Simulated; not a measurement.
# CH₆AlClN₂: Born-Oppenheimer dynamics

Aim: follow CH₆AlClN₂ for 50 steps at constant energy (700 K) and see how far bonds stretch and how energy moves between motion and potential.

Computed with an electronic-structure code, Gaussian basis. Level: revPBE/6-31G*.

### 1 The geometry

The structure was relaxed beforehand with PBE0-D4 in a triple-zeta def2 set.

11 atoms, charge 0, spin multiplicity 1.

Atoms are counted from 1 here; the program's logs count them from 0.

Bond lengths: N1–C2 1.536 Å, N1–Al3 1.997 Å, N1–H6 1.011 Å, N1–H7 1.011 Å, C2–Al3 1.930 Å, C2–H8 1.088 Å, C2–H9 1.087 Å, Al3–N4 1.770 Å, Al3–Cl5 2.121 Å, N4–H10 1.006 Å, N4–H11 1.006 Å. Angles: C2–N1–Al3 64.7°, C2–N1–H6 113.3°, C2–N1–H7 113.8°, Al3–N1–H6 120.8°, Al3–N1–H7 125.9°, H6–N1–H7 109.2°, N1–C2–Al3 69.3°, N1–C2–H8 110.0°, N1–C2–H9 110.9°, Al3–C2–H8 122.4°, Al3–C2–H9 124.5°, H8–C2–H9 109.8°, N1–Al3–C2 46.0°, N1–Al3–N4 119.7°, N1–Al3–Cl5 106.3°, C2–Al3–N4 123.4°, C2–Al3–Cl5 118.6°, N4–Al3–Cl5 117.7° and more.

### 2 The run

The input, in.yaml:

```yaml
crystal:
  periodic: [false, false, false]
  atoms:
    - {symbol: N, position_ang: [-1.004760, 0.453639, 0.754164]}
    - {symbol: C, position_ang: [-1.207133, -0.400988, -0.505922]}
    - {symbol: Al, position_ang: [0.584040, 0.314071, -0.447757]}
    - {symbol: N, position_ang: [1.992371, -0.626385, 0.066303]}
    - {symbol: Cl, position_ang: [0.924839, 2.262439, -1.213765]}
    - {symbol: H, position_ang: [-1.574133, 1.289031, 0.765678]}
    - {symbol: H, position_ang: [-1.141225, -0.053246, 1.617869]}
    - {symbol: H, position_ang: [-1.433690, -1.427619, -0.226193]}
    - {symbol: H, position_ang: [-2.009472, -0.000856, -1.120087]}
    - {symbol: H, position_ang: [2.024198, -1.629641, 0.128687]}
    - {symbol: H, position_ang: [2.910363, -0.237345, 0.201520]}
basis:
  gaussian: {orbitals: "6-31G*"}
hamiltonian: {xc: {name: revPBE}}
md: {timestep: 1 fs, n_steps: 50, ensemble: nve, temperature: 700, initial_velocities: maxwell_boltzmann, seed: 525}
```

Launch:

```
> dft run in.yaml --threads 4 --pin off --events-out ev --progress --plain --max-ram 10444MiB
```

Log:

```text
Functional definition: revPBE
  name "revPBE"
  cite "Zhang & Yang, Phys. Rev. Lett. 80, 890 (1998) doi:10.1103/PhysRevLett.80.890"
  cite "Perdew, Burke & Ernzerhof, Phys. Rev. Lett. 77, 3865 (1996) doi:10.1103/PhysRevLett.77.3865"
  parameter kappa = 1.245
  parameter beta = 0.06672455060314922
  exchange = pbe_x(kappa = kappa, mu = beta*pi^2/3)
  correlation = pbe_c(beta = beta)
1226 factors; their error is unknown
mean field evaluation 1: about -23215.7993 eV, gradient 8.5e1 eV
mean field evaluation 2: about -23174.8479 eV, gradient 1.4e2 eV
mean field evaluation 4: about -23230.6873 eV, gradient 1.3e1 eV
mean field evaluation 8: about -23231.0626 eV, gradient 3.0e-1 eV
mean field evaluation 16: about -23231.0081 eV, gradient 3.0e-3 eV
mean field -23231.00811515 eV, -853.7238016889 hartree, gradient 3.2e-5 eV, S^2 0.000000; 0 other end points of the search recorded, 0 dependent functions left out
the calculation of the forces begins
reference -23231.00816539 eV, -853.7238035353 hartree; 28, 28 occupied and 67, 67 virtual orbitals, 1226 factors
md step     0: t =     0.00 fs  T =   700.0 K  F+E_penalty+E_count = -23231.00811515 eV  E_kin = 0.814338 eV  conserved = -23230.19377716 eV  (29 SCF iters)
these checks for a lower state are left out or cut short: starts, cluster_reference, orbital_swaps, neighbouring_geometries, increment
1226 factors; their error is unknown
mean field -23230.95102551 eV, -853.7217036832 hartree, gradient 1.8e-5 eV, S^2 0.000000; 0 other end points of the search recorded, 0 dependent functions left out
the calculation of the forces begins
reference -23230.95107575 eV, -853.7217055294 hartree; 28, 28 occupied and 67, 67 virtual orbitals, 1226 factors
md step     1: t =     1.00 fs  T =   655.3 K  F+E_penalty+E_count = -23230.95102551 eV  E_kin = 0.762371 eV  conserved = -23230.18865455 eV  (30 SCF iters)
these checks for a lower state are left out or cut short: starts, cluster_reference, orbital_swaps, neighbouring_geometries, increment
1226 factors; their error is unknown
mean field evaluation 32: about -23230.8353 eV, gradient 2.8e-3 eV
mean field -23230.83534982 eV, -853.7174526803 hartree, gradient 1.8e-5 eV, S^2 0.000000; 0 other end points of the search recorded, 0 dependent functions left out
the calculation of the forces begins
reference -23230.83539997 eV, -853.7174545230 hartree; 28, 28 occupied and 67, 67 virtual orbitals, 1226 factors
md step     2: t =     2.00 fs  T =   560.3 K  F+E_penalty+E_count = -23230.83534982 eV  E_kin = 0.651850 eV  conserved = -23230.18350002 eV  (30 SCF iters)
[... from here on, the SCF cycles and remarks between the steps are left out ...]
md step     3: t =     3.00 fs  T =   476.7 K  F+E_penalty+E_count = -23230.73771972 eV  E_kin = 0.554592 eV  conserved = -23230.18312819 eV  (30 SCF iters)
md step     4: t =     4.00 fs  T =   419.7 K  F+E_penalty+E_count = -23230.67140661 eV  E_kin = 0.488279 eV  conserved = -23230.18312747 eV  (29 SCF iters)
md step     5: t =     5.00 fs  T =   389.1 K  F+E_penalty+E_count = -23230.63589250 eV  E_kin = 0.452656 eV  conserved = -23230.18323681 eV  (29 SCF iters)
md step     6: t =     6.00 fs  T =   381.5 K  F+E_penalty+E_count = -23230.62824576 eV  E_kin = 0.443814 eV  conserved = -23230.18443169 eV  (30 SCF iters)
md step     7: t =     7.00 fs  T =   388.9 K  F+E_penalty+E_count = -23230.63625120 eV  E_kin = 0.452460 eV  conserved = -23230.18379087 eV  (30 SCF iters)
md step     8: t =     8.00 fs  T =   421.5 K  F+E_penalty+E_count = -23230.67275700 eV  E_kin = 0.490359 eV  conserved = -23230.18239777 eV  (30 SCF iters)
md step     9: t =     9.00 fs  T =   485.4 K  F+E_penalty+E_count = -23230.75157990 eV  E_kin = 0.564713 eV  conserved = -23230.18686654 eV  (30 SCF iters)
md step    10: t =    10.00 fs  T =   533.6 K  F+E_penalty+E_count = -23230.81133139 eV  E_kin = 0.620709 eV  conserved = -23230.19062222 eV  (29 SCF iters)
md step    11: t =    11.00 fs  T =   526.2 K  F+E_penalty+E_count = -23230.80004959 eV  E_kin = 0.612117 eV  conserved = -23230.18793221 eV  (30 SCF iters)
md step    12: t =    12.00 fs  T =   484.2 K  F+E_penalty+E_count = -23230.74899433 eV  E_kin = 0.563245 eV  conserved = -23230.18574898 eV  (30 SCF iters)
md step    13: t =    13.00 fs  T =   435.4 K  F+E_penalty+E_count = -23230.69139890 eV  E_kin = 0.506539 eV  conserved = -23230.18486030 eV  (30 SCF iters)
md step    14: t =    14.00 fs  T =   394.6 K  F+E_penalty+E_count = -23230.64250859 eV  E_kin = 0.459017 eV  conserved = -23230.18349167 eV  (29 SCF iters)
md step    15: t =    15.00 fs  T =   376.5 K  F+E_penalty+E_count = -23230.62101335 eV  E_kin = 0.437987 eV  conserved = -23230.18302613 eV  (30 SCF iters)
md step    16: t =    16.00 fs  T =   385.2 K  F+E_penalty+E_count = -23230.63257812 eV  E_kin = 0.448147 eV  conserved = -23230.18443124 eV  (29 SCF iters)
md step    17: t =    17.00 fs  T =   404.6 K  F+E_penalty+E_count = -23230.65699226 eV  E_kin = 0.470650 eV  conserved = -23230.18634273 eV  (31 SCF iters)
md step    18: t =    18.00 fs  T =   415.0 K  F+E_penalty+E_count = -23230.66882532 eV  E_kin = 0.482751 eV  conserved = -23230.18607467 eV  (30 SCF iters)
md step    19: t =    19.00 fs  T =   423.3 K  F+E_penalty+E_count = -23230.67577488 eV  E_kin = 0.492397 eV  conserved = -23230.18337774 eV  (30 SCF iters)
md step    20: t =    20.00 fs  T =   454.7 K  F+E_penalty+E_count = -23230.71377626 eV  E_kin = 0.528945 eV  conserved = -23230.18483169 eV  (31 SCF iters)
md step    21: t =    21.00 fs  T =   489.1 K  F+E_penalty+E_count = -23230.75952775 eV  E_kin = 0.568974 eV  conserved = -23230.19055353 eV  (30 SCF iters)
md step    22: t =    22.00 fs  T =   467.2 K  F+E_penalty+E_count = -23230.73405318 eV  E_kin = 0.543467 eV  conserved = -23230.19058622 eV  (30 SCF iters)
md step    23: t =    23.00 fs  T =   385.6 K  F+E_penalty+E_count = -23230.63350838 eV  E_kin = 0.448586 eV  conserved = -23230.18492205 eV  (29 SCF iters)
md step    24: t =    24.00 fs  T =   305.1 K  F+E_penalty+E_count = -23230.53629070 eV  E_kin = 0.354993 eV  conserved = -23230.18129780 eV  (31 SCF iters)
md step    25: t =    25.00 fs  T =   272.2 K  F+E_penalty+E_count = -23230.49828775 eV  E_kin = 0.316620 eV  conserved = -23230.18166774 eV  (31 SCF iters)
md step    26: t =    26.00 fs  T =   286.0 K  F+E_penalty+E_count = -23230.51651823 eV  E_kin = 0.332713 eV  conserved = -23230.18380543 eV  (31 SCF iters)
md step    27: t =    27.00 fs  T =   319.5 K  F+E_penalty+E_count = -23230.55796852 eV  E_kin = 0.371689 eV  conserved = -23230.18627999 eV  (31 SCF iters)
md step    28: t =    28.00 fs  T =   344.1 K  F+E_penalty+E_count = -23230.58702159 eV  E_kin = 0.400318 eV  conserved = -23230.18670310 eV  (31 SCF iters)
md step    29: t =    29.00 fs  T =   361.8 K  F+E_penalty+E_count = -23230.60373041 eV  E_kin = 0.420851 eV  conserved = -23230.18287901 eV  (31 SCF iters)
md step    30: t =    30.00 fs  T =   410.1 K  F+E_penalty+E_count = -23230.65991505 eV  E_kin = 0.477039 eV  conserved = -23230.18287648 eV  (31 SCF iters)
md step    31: t =    31.00 fs  T =   480.6 K  F+E_penalty+E_count = -23230.74924827 eV  E_kin = 0.559051 eV  conserved = -23230.19019718 eV  (31 SCF iters)
md step    32: t =    32.00 fs  T =   498.1 K  F+E_penalty+E_count = -23230.77163176 eV  E_kin = 0.579435 eV  conserved = -23230.19219676 eV  (31 SCF iters)
md step    33: t =    33.00 fs  T =   439.4 K  F+E_penalty+E_count = -23230.69738884 eV  E_kin = 0.511215 eV  conserved = -23230.18617432 eV  (31 SCF iters)
md step    34: t =    34.00 fs  T =   367.7 K  F+E_penalty+E_count = -23230.60956734 eV  E_kin = 0.427798 eV  conserved = -23230.18176916 eV  (31 SCF iters)
md step    35: t =    35.00 fs  T =   336.8 K  F+E_penalty+E_count = -23230.57478593 eV  E_kin = 0.391867 eV  conserved = -23230.18291858 eV  (31 SCF iters)
md step    36: t =    36.00 fs  T =   339.5 K  F+E_penalty+E_count = -23230.58080958 eV  E_kin = 0.394944 eV  conserved = -23230.18586562 eV  (30 SCF iters)
md step    37: t =    37.00 fs  T =   340.2 K  F+E_penalty+E_count = -23230.58359130 eV  E_kin = 0.395727 eV  conserved = -23230.18786420 eV  (31 SCF iters)
md step    38: t =    38.00 fs  T =   318.3 K  F+E_penalty+E_count = -23230.55634181 eV  E_kin = 0.370341 eV  conserved = -23230.18600084 eV  (31 SCF iters)
md step    39: t =    39.00 fs  T =   300.5 K  F+E_penalty+E_count = -23230.53118949 eV  E_kin = 0.349537 eV  conserved = -23230.18165281 eV  (30 SCF iters)
md step    40: t =    40.00 fs  T =   330.8 K  F+E_penalty+E_count = -23230.56808412 eV  E_kin = 0.384830 eV  conserved = -23230.18325399 eV  (30 SCF iters)
md step    41: t =    41.00 fs  T =   391.9 K  F+E_penalty+E_count = -23230.64482662 eV  E_kin = 0.455912 eV  conserved = -23230.18891453 eV  (31 SCF iters)
md step    42: t =    42.00 fs  T =   419.6 K  F+E_penalty+E_count = -23230.67925007 eV  E_kin = 0.488136 eV  conserved = -23230.19111391 eV  (30 SCF iters)
md step    43: t =    43.00 fs  T =   388.7 K  F+E_penalty+E_count = -23230.63929238 eV  E_kin = 0.452213 eV  conserved = -23230.18707902 eV  (30 SCF iters)
md step    44: t =    44.00 fs  T =   344.3 K  F+E_penalty+E_count = -23230.58290983 eV  E_kin = 0.400527 eV  conserved = -23230.18238288 eV  (30 SCF iters)
md step    45: t =    45.00 fs  T =   337.3 K  F+E_penalty+E_count = -23230.57623053 eV  E_kin = 0.392442 eV  conserved = -23230.18378854 eV  (30 SCF iters)
md step    46: t =    46.00 fs  T =   353.8 K  F+E_penalty+E_count = -23230.59990281 eV  E_kin = 0.411580 eV  conserved = -23230.18832311 eV  (31 SCF iters)
md step    47: t =    47.00 fs  T =   345.3 K  F+E_penalty+E_count = -23230.59015209 eV  E_kin = 0.401663 eV  conserved = -23230.18848933 eV  (31 SCF iters)
md step    48: t =    48.00 fs  T =   312.9 K  F+E_penalty+E_count = -23230.54714813 eV  E_kin = 0.364033 eV  conserved = -23230.18311512 eV  (31 SCF iters)
md step    49: t =    49.00 fs  T =   311.6 K  F+E_penalty+E_count = -23230.54476408 eV  E_kin = 0.362509 eV  conserved = -23230.18225463 eV  (31 SCF iters)
these checks for a lower state are left out or cut short: starts, cluster_reference, orbital_swaps, neighbouring_geometries, increment
1226 factors; their error is unknown
mean field -23230.59343518 eV, -853.7085624812 hartree, gradient 1.7e-5 eV, S^2 0.000000; 0 other end points of the search recorded, 0 dependent functions left out
the calculation of the forces begins
reference -23230.59348691 eV, -853.7085643823 hartree; 28, 28 occupied and 67, 67 virtual orbitals, 1226 factors
1226 factors; their error is unknown
mean field evaluation 416: about -23215.2155 eV, gradient 8.5e1 eV
mean field -23230.59343518 eV, -853.7085624812 hartree, gradient 3.6e-5 eV, S^2 0.000000; 1 other end points of the search recorded, 0 dependent functions left out
the calculation of the forces begins
reference -23230.59348691 eV, -853.7085643823 hartree; 28, 28 occupied and 67, 67 virtual orbitals, 1226 factors
md step    50: t =    50.00 fs  T =   348.3 K  F+E_penalty+E_count = -23230.59343518 eV  E_kin = 0.405209 eV  conserved = -23230.18822643 eV  (31 SCF iters)
Total energy: -23230.59348691 eV, -853.7085643823 hartree
Atom 0 at    -0.978408     0.539986     0.734045 Å, force     0.228635     0.962722     0.420344 eV/Å
Atom 1 at    -1.057572    -0.348396    -0.525381 Å, force    -1.324368    -1.687925     1.024259 eV/Å
Atom 2 at     0.735742     0.273218    -0.433929 Å, force     0.151110     1.193759     0.051336 eV/Å
Atom 3 at     1.924518    -0.927608     0.195694 Å, force    -0.689518    -0.072601    -0.588570 eV/Å
Atom 4 at     0.773600     2.367958    -1.261108 Å, force     0.401384    -0.814467     0.257908 eV/Å
Atom 5 at    -1.602179     1.367872     0.779519 Å, force     0.400244    -0.183454    -0.782206 eV/Å
Atom 6 at    -1.178788     0.108984     1.618837 Å, force     0.197542    -1.091381     0.674941 eV/Å
Atom 7 at    -1.440265    -1.404271    -0.240231 Å, force     0.449800     1.483674    -0.572950 eV/Å
Atom 8 at    -1.740156     0.194002    -1.143679 Å, force    -0.790856    -0.031060    -1.063028 eV/Å
Atom 9 at     2.054458    -1.743551    -0.400562 Å, force    -0.062655    -0.188028    -0.114045 eV/Å
Atom 10 at     2.735741    -0.840913     0.761880 Å, force     1.038683     0.428760     0.692012 eV/Å
Dipole moment:    -0.333382    -0.567962     0.524870 e Å
```

It took 59 s on 4 threads of Arm Neoverse V1, shared host.

### 3 Frames and traces

Every 4 steps, with energies from the start:

| time (fs) | T (K) | potential (meV) | conserved (meV) | N1–Al3 (Å) |
| --- | --- | --- | --- | --- |
| 0.0 | 700 | 0.0 | 0.00 | 1.997 |
| 4.0 | 420 | 336.7 | 10.65 | 1.958 |
| 8.0 | 422 | 335.4 | 11.38 | 1.949 |
| 12.0 | 484 | 259.1 | 8.03 | 1.955 |
| 16.0 | 385 | 375.5 | 9.35 | 1.966 |
| 20.0 | 455 | 294.3 | 8.95 | 1.973 |
| 24.0 | 305 | 471.8 | 12.48 | 1.976 |
| 28.0 | 344 | 421.1 | 7.07 | 1.999 |
| 32.0 | 498 | 236.5 | 1.58 | 2.024 |
| 36.0 | 339 | 427.3 | 7.91 | 2.051 |
| 40.0 | 331 | 440.0 | 10.52 | 2.064 |
| 44.0 | 344 | 425.2 | 11.39 | 2.066 |
| 48.0 | 313 | 461.0 | 10.66 | 2.083 |

Positions (Å) and forces (eV/Å) at 50.0 fs:

```xyz
11

N    -0.978    0.540    0.734    0.229    0.963    0.420
C    -1.058   -0.348   -0.525   -1.324   -1.688    1.024
Al    0.736    0.273   -0.434    0.151    1.194    0.051
N     1.925   -0.928    0.196   -0.690   -0.073   -0.589
Cl    0.774    2.368   -1.261    0.401   -0.814    0.258
H    -1.602    1.368    0.780    0.400   -0.183   -0.782
H    -1.179    0.109    1.619    0.198   -1.091    0.675
H    -1.440   -1.404   -0.240    0.450    1.484   -0.573
H    -1.740    0.194   -1.144   -0.791   -0.031   -1.063
H     2.054   -1.744   -0.401   -0.063   -0.188   -0.114
H     2.736   -0.841    0.762    1.039    0.429    0.692
```

### 4 Summary of results

```
                              quantity                          value
                                length             50 steps of 1.0 fs
     temperature, first and last frame                     700, 348 K
              temperature, second half  mean 358 K, from 272 to 498 K
                swing of the potential                        510 meV
largest change of the conserved energy                      12.48 meV
                       range of N1–Al3               1.948 to 2.091 Å
```

In words: The temperature starts at 700 K and ranges from 272 to 700 K; in so small a system it swings widely. The conserved energy moves by 12.48 meV, 2.4 % of the potential's swing, so the step is short enough for this stretch. N1–Al3 swings most, by 0.14 Å; no bond breaks. A run of 50 fs gives no averages.
